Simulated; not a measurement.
# CH7BO4: a spread of methods and bases

How do the results and run time of CH7BO4 respond when the settings are drawn wide?

Program: an electronic-structure code, Gaussian basis. Level of theory: the settings change from run to run. These are calculated values, not measurements.

## Step 1: The relaxed structure

The structure was relaxed beforehand with PBE0-D4 in a triple-zeta def2 set.

13 atoms, charge 0, spin multiplicity 1.

Atoms are counted from 1 here; the program's logs count them from 0.

Bond lengths: C1–O2 1.422 Å, C1–H7 1.094 Å, C1–H8 1.089 Å, C1–H9 1.094 Å, O2–H10 0.960 Å, B3–O4 1.365 Å, B3–O5 1.375 Å, B3–O6 1.366 Å, O4–H11 0.959 Å, O5–H12 0.965 Å, O6–H13 0.964 Å. Angles: O2–C1–H7 111.4°, O2–C1–H8 106.8°, O2–C1–H9 111.4°, H7–C1–H8 108.8°, H7–C1–H9 109.6°, H8–C1–H9 108.7°, C1–O2–H10 109.5°, O4–B3–O5 118.9°, O4–B3–O6 117.3°, O5–B3–O6 123.7°, B3–O4–H11 111.0°, B3–O5–H12 112.0°, B3–O6–H13 111.6°.

## Step 2: BHLYP/aug-cc-pVTZ

Set apart from the defaults: charge +1, multiplicity 2, D4 dispersion.

in.yaml

```yaml
crystal:
  periodic: [false, false, false]
  atoms:
    - {symbol: C, position_ang: [1.348331, -1.188950, 1.137812]}
    - {symbol: O, position_ang: [1.318765, 0.150984, 0.664079]}
    - {symbol: B, position_ang: [-1.485239, 0.770565, -0.912547]}
    - {symbol: O, position_ang: [-2.693008, 0.898993, -1.535103]}
    - {symbol: O, position_ang: [-0.391722, 0.388498, -1.654199]}
    - {symbol: O, position_ang: [-1.440872, 1.024823, 0.429038]}
    - {symbol: H, position_ang: [2.188966, -1.744712, 0.712842]}
    - {symbol: H, position_ang: [0.419100, -1.656851, 0.815224]}
    - {symbol: H, position_ang: [1.399401, -1.225585, 2.229591]}
    - {symbol: H, position_ang: [2.120822, 0.604241, 0.933743]}
    - {symbol: H, position_ang: [-2.620336, 0.699520, -2.470311]}
    - {symbol: H, position_ang: [0.406330, 0.326532, -1.115993]}
    - {symbol: H, position_ang: [-0.550138, 0.917042, 0.780623]}
basis:
  gaussian: {orbitals: aug-cc-pVTZ}
total_charge: 1
magnetization: {spin_polarized: true, initial_magnetization: 1}
hamiltonian: {xc: {name: BHLYP}, dispersion: d4}
```

Command:

```bash
$ dft run in.yaml --threads 4 --pin off --events-out ev --progress --plain --max-ram 11315MiB
```

Standard output:

```text
Functional definition: BHLYP
  name "BHLYP"
  cite "Becke, J. Chem. Phys. 98, 1372 (1993) doi:10.1063/1.464304"
  cite "Becke, Phys. Rev. A 38, 3098 (1988) doi:10.1103/PhysRevA.38.3098"
  cite "Lee, Yang & Parr, Phys. Rev. B 37, 785 (1988) doi:10.1103/PhysRevB.37.785"
  parameter a = 0.5
  exchange = (1 - a)*b88_x + a*exact_x
  correlation = lyp_c
1871 factors; their error is unknown
mean field evaluation 1: about -9990.7987 eV, gradient 7.1e1 eV
mean field evaluation 2: about -9979.7920 eV, gradient 8.8e1 eV
mean field evaluation 4: about -10004.9246 eV, gradient 2.5e1 eV
mean field evaluation 8: about -10007.6809 eV, gradient 1.6e0 eV
mean field evaluation 16: about -10007.6562 eV, gradient 4.5e0 eV
mean field evaluation 32: about -10007.1657 eV, gradient 9.5e0 eV
mean field -10007.75483867 eV, -367.7782068212 hartree, gradient 6.1e-6 eV, S^2 0.785859; 6 other end points of the search recorded, 0 dependent functions left out
reference -10007.75504440 eV, -367.7782143817 hartree; 25, 24 occupied and 412, 413 virtual orbitals, 1871 factors
Total energy: -10007.93445454 eV, -367.7848075828 hartree
```

Wall time 69 s (4 threads of Arm Neoverse V2, shared host); peak memory 3.1 GiB.

⟨S²⟩ 0.786.

## Step 3: revPBE/pcseg-2

Set apart from the defaults: D3(BJ) dispersion.

Changes to in.yaml since step 2:

```diff
@@ -17,5 +17,4 @@
 basis:
-  gaussian: {orbitals: aug-cc-pVTZ}
-total_charge: 1
-magnetization: {spin_polarized: true, initial_magnetization: 1}
-hamiltonian: {xc: {name: BHLYP}, dispersion: d4}
+  gaussian: {orbitals: pcseg-2}
+hamiltonian: {xc: {name: revPBE}, dispersion: d3bj}
+output: {forces: true}
```

The command is unchanged.

Standard output, cut to the lines that bear on the results:

```text
Functional definition: revPBE
  name "revPBE"
  cite "Zhang & Yang, Phys. Rev. Lett. 80, 890 (1998) doi:10.1103/PhysRevLett.80.890"
  cite "Perdew, Burke & Ernzerhof, Phys. Rev. Lett. 77, 3865 (1996) doi:10.1103/PhysRevLett.77.3865"
[...]
1318 factors; their error is unknown
[...]
mean field -10020.94534412 eV, -368.2629489557 hartree, gradient 9.6e-6 eV, S^2 0.000000; 0 other end points of the search recorded, 0 dependent functions left out
[...]
reference -10020.94541404 eV, -368.2629515253 hartree; 25, 25 occupied and 253, 253 virtual orbitals, 1318 factors
Total energy: -10021.44936148 eV, -368.2814712522 hartree
Atom 0 at     1.348331    -1.188950     1.137812 Å, force     0.036430    -0.386981     0.149106 eV/Å
Atom 1 at     1.318765     0.150984     0.664079 Å, force    -0.329350     0.453631    -0.328529 eV/Å
[...]
Atom 3 at    -2.693008     0.898993    -1.535103 Å, force    -0.715053     0.166612     0.087072 eV/Å
Atom 4 at    -0.391722     0.388498    -1.654199 Å, force     0.240644    -0.175506    -0.670239 eV/Å
Atom 5 at    -1.440872     1.024823     0.429038 Å, force    -0.419536     0.211583     0.590568 eV/Å
Atom 6 at     2.188966    -1.744712     0.712842 Å, force     0.187025    -0.154737    -0.083301 eV/Å
Atom 7 at     0.419100    -1.656851     0.815224 Å, force    -0.192866    -0.096516    -0.066758 eV/Å
Atom 8 at     1.399401    -1.225585     2.229591 Å, force     0.011700    -0.039742     0.253497 eV/Å
Atom 9 at     2.120822     0.604241     0.933743 Å, force     0.369329     0.202062     0.125860 eV/Å
Atom 10 at    -2.620336     0.699520    -2.470311 Å, force     0.026765    -0.087892    -0.416495 eV/Å
Atom 11 at     0.406330     0.326532    -1.115993 Å, force     0.327315    -0.028440     0.205623 eV/Å
Atom 12 at    -0.550138     0.917042     0.780623 Å, force     0.352443    -0.042507     0.143404 eV/Å
Dipole moment:     1.030996    -0.344312     0.300068 e Å
```

It took 2.6 s on 4 threads of Arm Neoverse V2, shared host.

Largest force 0.755 eV/Å, dipole 5.42 D.

## Step 4: RPA/def2-SVP

Changes to in.yaml since step 3:

```diff
@@ -17,4 +17,4 @@
 basis:
-  gaussian: {orbitals: pcseg-2}
-hamiltonian: {xc: {name: revPBE}, dispersion: d3bj}
-output: {forces: true}
+  gaussian: {orbitals: def2-SVP}
+hamiltonian: {xc: {name: HSE06}}
+correlation: {method: rpa}
```

Launched as before.

Standard output, cut to the lines that bear on the results:

```text
Functional definition: HSE06
  name "HSE06"
  cite "Heyd, Scuseria & Ernzerhof, J. Chem. Phys. 118, 8207 (2003) doi:10.1063/1.1564060"
  cite "Krukau, Vydrov, Izmaylov & Scuseria, J. Chem. Phys. 125, 224106 (2006) doi:10.1063/1.2404663"
  cite "Heyd & Scuseria, J. Chem. Phys. 120, 7274 (2004) doi:10.1063/1.1668634"
  cite "Ernzerhof & Perdew, J. Chem. Phys. 109, 3313 (1998) doi:10.1063/1.476928"
  cite "Perdew, Burke & Ernzerhof, Phys. Rev. Lett. 77, 3865 (1996) doi:10.1103/PhysRevLett.77.3865"
  parent pbe
[...]
  # The whole range is PBE's own exchange, as in plane waves. The composition of these papers is wPBEh.
[...]
1164 factors; integrals over basis functions are off by at most 1.3e-3 eV
102 factors; integrals over basis functions are off by at most 3.1e-7 eV
[...]
mean field -10000.85625683 eV, -367.5246886145 hartree, gradient 3.3e-6 eV, S^2 0.000000; 0 other end points of the search recorded, 0 dependent functions left out
6 core orbitals not correlated: weight in the atoms' cores, before any rotation towards them, 1.000 or more for the frozen orbitals, at most 0.000 for the correlated occupied ones
reference -9957.72497264 eV, -365.9396431563 hartree; 19, 19 occupied and 94, 94 virtual orbitals, 1164 factors
Total energy: -9995.69071831 eV, -367.3348585755 hartree
```

Run time: 2 s. Hardware: 4 threads of Arm Neoverse V2, shared host.

## Step 5: SVWN5/cc-pVDZ

Set apart from the defaults: atoms shaken by 0.08 Å, finite nuclei, a point charge of 2.00 e beside it, high accuracy.

in.yaml

```yaml
crystal:
  periodic: [false, false, false]
  atoms:
    - {symbol: C, position_ang: [1.489462, -1.182927, 1.174043]}
    - {symbol: O, position_ang: [1.388393, 0.169750, 0.703820]}
    - {symbol: B, position_ang: [-1.498008, 0.746557, -0.822532]}
    - {symbol: O, position_ang: [-2.658226, 0.945432, -1.369385]}
    - {symbol: O, position_ang: [-0.434642, 0.346648, -1.693622]}
    - {symbol: O, position_ang: [-1.453779, 0.988736, 0.466257]}
    - {symbol: H, position_ang: [2.356876, -1.855597, 0.730508]}
    - {symbol: H, position_ang: [0.346752, -1.629305, 0.690603]}
    - {symbol: H, position_ang: [1.264877, -1.082539, 2.220585]}
    - {symbol: H, position_ang: [2.089746, 0.538162, 0.854994]}
    - {symbol: H, position_ang: [-2.673110, 0.714399, -2.398509]}
    - {symbol: H, position_ang: [0.436783, 0.226665, -1.053354]}
    - {symbol: H, position_ang: [-0.623410, 0.898696, 0.825374]}
basis:
  gaussian: {orbitals: cc-pVDZ, nuclear_model: gaussian, point_charges: [{charge: 2.00, position_ang: [7.049, -0.943, 0.270]}]}
hamiltonian: {xc: {name: SVWN5}}
accuracy: high
output: {forces: true}
```

Launched as before.

Standard output, cut to the lines that bear on the results:

```text
Functional definition: SVWN5
  name "SVWN5"
  cite "Dirac, Proc. Camb. Phil. Soc. 26, 376 (1930) doi:10.1017/S0305004100016108"
  cite "Slater, Phys. Rev. 81, 385 (1951) doi:10.1103/PhysRev.81.385"
  cite "Vosko, Wilk & Nusair, Can. J. Phys. 58, 1200 (1980) doi:10.1139/p80-159"
[...]
2813 factors; integrals over basis functions are off by at most 3.6e-9 eV
[...]
mean field -9940.15585045 eV, -365.2939898242 hartree, gradient 1.2e-8 eV, S^2 0.000000; 0 other end points of the search recorded, 0 dependent functions left out
[...]
reference -9940.15585423 eV, -365.2939899634 hartree; 25, 25 occupied and 94, 94 virtual orbitals, 2813 factors
Total energy: -9940.15585423 eV, -365.2939899634 hartree
Atom 0 at     1.489462    -1.182927     1.174043 Å, force    -3.767600    -0.588298    -3.387357 eV/Å
[...]
Atom 3 at    -2.658226     0.945432    -1.369385 Å, force    -3.083857    -0.287892    -4.449152 eV/Å
Atom 4 at    -0.434642     0.346648    -1.693622 Å, force     2.195931    -0.205574     3.327328 eV/Å
Atom 5 at    -1.453779     0.988736     0.466257 Å, force    -2.744775     0.553507     1.054024 eV/Å
Atom 6 at     2.356876    -1.855597     0.730508 Å, force    -1.202433     1.123906     0.936284 eV/Å
Atom 7 at     0.346752    -1.629305     0.690603 Å, force     3.320642     0.664041     1.316286 eV/Å
Atom 8 at     1.264877    -1.082539     2.220585 Å, force     0.529009    -0.904753     1.487732 eV/Å
Atom 9 at     2.089746     0.538162     0.854994 Å, force    13.121093     7.442965     2.945592 eV/Å
Atom 10 at    -2.673110     0.714399    -2.398509 Å, force     0.155236     0.658040     2.940916 eV/Å
Atom 11 at     0.436783     0.226665    -1.053354 Å, force    -2.608868     0.434040    -1.875354 eV/Å
Atom 12 at    -0.623410     0.898696     0.825374 Å, force     3.838625    -0.370919     1.734487 eV/Å
Dipole moment:     0.648240    -0.279748     0.279464 e Å
```

Run time: 2.9 s. Hardware: 4 threads of Arm Neoverse V2, shared host.

Largest force 15.370 eV/Å, dipole 3.65 D.

## Step 6: B97M-V/6-31G

Options: atoms shaken by 0.03 Å, finite nuclei.

in.yaml

```yaml
crystal:
  periodic: [false, false, false]
  atoms:
    - {symbol: C, position_ang: [1.375576, -1.195431, 1.123562]}
    - {symbol: O, position_ang: [1.351168, 0.169335, 0.612835]}
    - {symbol: B, position_ang: [-1.437038, 0.771571, -0.866967]}
    - {symbol: O, position_ang: [-2.731748, 0.919965, -1.527586]}
    - {symbol: O, position_ang: [-0.362204, 0.363589, -1.619209]}
    - {symbol: O, position_ang: [-1.413487, 1.002364, 0.451648]}
    - {symbol: H, position_ang: [2.171120, -1.735348, 0.740080]}
    - {symbol: H, position_ang: [0.391320, -1.666712, 0.780098]}
    - {symbol: H, position_ang: [1.390416, -1.265302, 2.198161]}
    - {symbol: H, position_ang: [2.124256, 0.570383, 0.975620]}
    - {symbol: H, position_ang: [-2.644188, 0.720344, -2.485120]}
    - {symbol: H, position_ang: [0.402488, 0.340749, -1.067230]}
    - {symbol: H, position_ang: [-0.554877, 0.907575, 0.807661]}
basis:
  gaussian: {orbitals: 6-31G, nuclear_model: gaussian}
hamiltonian: {xc: {name: B97M-V}}
output: {forces: true}
```

Launched as before.

Standard output, cut to the lines that bear on the results:

```text
Functional definition: B97M-V
  name "B97M-V"
  cite "Mardirossian & Head-Gordon, J. Chem. Phys. 142, 074111 (2015) doi:10.1063/1.4907719"
  cite "Becke, J. Chem. Phys. 107, 8554 (1997) doi:10.1063/1.475007"
  cite "Vydrov & Van Voorhis, J. Chem. Phys. 133, 244103 (2010) doi:10.1063/1.3521275"
  # Of w^i u^j: cxij and so on, Table III.
[...]
  gx(w, u) = cx00 + cx01*u + cx02*u^2 + (cx10 + cx11*u)*w
  gss(w, u) = css00 + css02*u^2 + css10*w + (css32*w^3 + css42*w^4)*u^2
  gos(w, u) = cos00 + cos01*u + cos03*u^3 + cos10*w + cos32*w^3*u^2
[...]
      + integral(e_c_pw_mod_opposite_spin*gos(b97_w_opposite, b97_u_opposite)) + vv10(b, c)
777 factors; integrals over basis functions are off by at most 2.5e-4 eV
[...]
mean field -10013.24178882 eV, -367.9798485199 hartree, gradient 3.6e-5 eV, S^2 0.000000; 0 other end points of the search recorded, 0 dependent functions left out
[...]
Atom 3 at    -2.731748     0.919965    -1.527586 Å, force     2.156412    -0.343849     0.416740 eV/Å
Atom 4 at    -0.362204     0.363589    -1.619209 Å, force    -0.879841     0.092160    -0.772169 eV/Å
Atom 5 at    -1.413487     1.002364     0.451648 Å, force    -1.403442     0.449147     0.627021 eV/Å
Atom 6 at     2.171120    -1.735348     0.740080 Å, force     1.667788    -1.078457    -0.999867 eV/Å
Atom 7 at     0.391320    -1.666712     0.780098 Å, force     1.497412     0.669797     0.395002 eV/Å
Atom 8 at     1.390416    -1.265302     2.198161 Å, force    -0.008626     0.370715     0.556310 eV/Å
Atom 9 at     2.124256     0.570383     0.975620 Å, force     1.200964     1.277147     0.270739 eV/Å
Atom 10 at    -2.644188     0.720344    -2.485120 Å, force    -0.110723     0.111643     0.477816 eV/Å
Atom 11 at     0.402488     0.340749    -1.067230 Å, force     1.970885    -0.297257     0.541116 eV/Å
Atom 12 at    -0.554877     0.907575     0.807661 Å, force     1.915142    -0.123346     1.347335 eV/Å
Dipole moment:     1.343454    -0.428218     0.478530 e Å
```

Wall time 3 s (4 threads of Arm Neoverse V2, shared host).

Largest force 4.335 eV/Å, dipole 7.15 D.

## Step 7: revPBE/6-31G*

Set apart from the defaults: a grid of angular degree 11, relativity set to none.

in.yaml

```yaml
crystal:
  periodic: [false, false, false]
  atoms:
    - {symbol: C, position_ang: [1.348331, -1.188950, 1.137812]}
    - {symbol: O, position_ang: [1.318765, 0.150984, 0.664079]}
    - {symbol: B, position_ang: [-1.485239, 0.770565, -0.912547]}
    - {symbol: O, position_ang: [-2.693008, 0.898993, -1.535103]}
    - {symbol: O, position_ang: [-0.391722, 0.388498, -1.654199]}
    - {symbol: O, position_ang: [-1.440872, 1.024823, 0.429038]}
    - {symbol: H, position_ang: [2.188966, -1.744712, 0.712842]}
    - {symbol: H, position_ang: [0.419100, -1.656851, 0.815224]}
    - {symbol: H, position_ang: [1.399401, -1.225585, 2.229591]}
    - {symbol: H, position_ang: [2.120822, 0.604241, 0.933743]}
    - {symbol: H, position_ang: [-2.620336, 0.699520, -2.470311]}
    - {symbol: H, position_ang: [0.406330, 0.326532, -1.115993]}
    - {symbol: H, position_ang: [-0.550138, 0.917042, 0.780623]}
basis:
  gaussian: {orbitals: "6-31G*", final_grid: {core_spheres: 5, valence_spheres: 4, degree: 11}}
hamiltonian: {xc: {name: revPBE}, pseudopotentials: {relativity: none}}
output: {forces: true}
```

Launched as before.

Standard output, cut to the lines that bear on the results:

```text
Functional definition: revPBE
  name "revPBE"
  cite "Zhang & Yang, Phys. Rev. Lett. 80, 890 (1998) doi:10.1103/PhysRevLett.80.890"
  cite "Perdew, Burke & Ernzerhof, Phys. Rev. Lett. 77, 3865 (1996) doi:10.1103/PhysRevLett.77.3865"
[...]
1172 factors; their error is unknown
[...]
mean field -10015.41629459 eV, -368.0597601332 hartree, gradient 4.2e-5 eV, S^2 0.000000; 0 other end points of the search recorded, 0 dependent functions left out
[...]
reference -10015.41635203 eV, -368.0597622441 hartree; 25, 25 occupied and 79, 79 virtual orbitals, 1172 factors
Total energy: -10015.41635203 eV, -368.0597622441 hartree
Atom 0 at     1.348331    -1.188950     1.137812 Å, force     0.098621    -0.130524     0.125437 eV/Å
Atom 1 at     1.318765     0.150984     0.664079 Å, force    -0.766656     0.357460    -0.521590 eV/Å
[...]
Atom 3 at    -2.693008     0.898993    -1.535103 Å, force    -0.861314     0.284113     0.552225 eV/Å
Atom 4 at    -0.391722     0.388498    -1.654199 Å, force    -0.067546    -0.027792    -1.040537 eV/Å
Atom 5 at    -1.440872     1.024823     0.429038 Å, force    -0.870694     0.378079     0.619164 eV/Å
Atom 6 at     2.188966    -1.744712     0.712842 Å, force     0.353847    -0.334613    -0.170301 eV/Å
Atom 7 at     0.419100    -1.656851     0.815224 Å, force    -0.354162    -0.189264    -0.110924 eV/Å
Atom 8 at     1.399401    -1.225585     2.229591 Å, force    -0.017093    -0.081757     0.482692 eV/Å
Atom 9 at     2.120822     0.604241     0.933743 Å, force     0.785707     0.363297     0.293036 eV/Å
Atom 10 at    -2.620336     0.699520    -2.470311 Å, force     0.058715    -0.195272    -0.879167 eV/Å
Atom 11 at     0.406330     0.326532    -1.115993 Å, force     0.742819    -0.131287     0.399235 eV/Å
Atom 12 at    -0.550138     0.917042     0.780623 Å, force     0.723259    -0.120614     0.291986 eV/Å
Dipole moment:     1.086130    -0.340348     0.310605 e Å
```

It took 0.5 s on 4 threads of Arm Neoverse V2, shared host.

Largest force 1.133 eV/Å, dipole 5.67 D.

## Step 8: wB97/def2-TZVPD

Options: high accuracy.

Changes to in.yaml since step 7:

```diff
@@ -17,4 +17,5 @@
 basis:
-  gaussian: {orbitals: "6-31G*", final_grid: {core_spheres: 5, valence_spheres: 4, degree: 11}}
-hamiltonian: {xc: {name: revPBE}, pseudopotentials: {relativity: none}}
+  gaussian: {orbitals: def2-TZVPD}
+hamiltonian: {xc: {name: wB97}}
+accuracy: high
 output: {forces: true}
```

The command is unchanged.

Standard output, cut to the lines that bear on the results:

```text
Functional definition: wB97
  name "wB97"
  cite "Chai & Head-Gordon, J. Chem. Phys. 128, 084106 (2008) doi:10.1063/1.2834918"
  cite "Becke, J. Chem. Phys. 107, 8554 (1997) doi:10.1063/1.475007"
[...]
  # The coefficients of nought are those of the uniform gas.
[...]
      + integral(e_c_pw_opposite_spin*poly(b97_u_opposite, 1, cos1, cos2, cos3, cos4))
4887 factors; integrals over basis functions are off by at most 5.5e-9 eV
1051 factors; integrals over basis functions are off by at most 2.0e-9 eV
[...]
mean field -10022.50159888 eV, -368.3201402634 hartree, gradient 3.6e-8 eV, S^2 0.000000; 0 other end points of the search recorded, 0 dependent functions left out
[...]
reference -10022.50159724 eV, -368.3201402028 hartree; 25, 25 occupied and 272, 272 virtual orbitals, 4887 factors
Total energy: -10022.50159724 eV, -368.3201402028 hartree
[...]
Atom 3 at    -2.693008     0.898993    -1.535103 Å, force    -0.329961     0.039387    -0.170325 eV/Å
Atom 4 at    -0.391722     0.388498    -1.654199 Å, force     0.270852    -0.093664    -0.184530 eV/Å
Atom 5 at    -1.440872     1.024823     0.429038 Å, force     0.022986     0.065544     0.344697 eV/Å
Atom 6 at     2.188966    -1.744712     0.712842 Å, force     0.015680     0.005859    -0.014642 eV/Å
Atom 7 at     0.419100    -1.656851     0.815224 Å, force    -0.052894    -0.022060    -0.019032 eV/Å
Atom 8 at     1.399401    -1.225585     2.229591 Å, force     0.000557     0.015699     0.016319 eV/Å
Atom 9 at     2.120822     0.604241     0.933743 Å, force     0.036737     0.056362    -0.000341 eV/Å
Atom 10 at    -2.620336     0.699520    -2.470311 Å, force    -0.044452    -0.006116    -0.080876 eV/Å
Atom 11 at     0.406330     0.326532    -1.115993 Å, force     0.089878    -0.024470    -0.005778 eV/Å
Atom 12 at    -0.550138     0.917042     0.780623 Å, force     0.053751     0.000970     0.090458 eV/Å
Dipole moment:     1.050331    -0.359253     0.310797 e Å
```

It took 43 s on 4 threads of Arm Neoverse V2, shared host; peak memory 3.3 GiB.

Largest force 0.373 eV/Å, dipole 5.54 D.

(Part 1 of 2 ends here.)
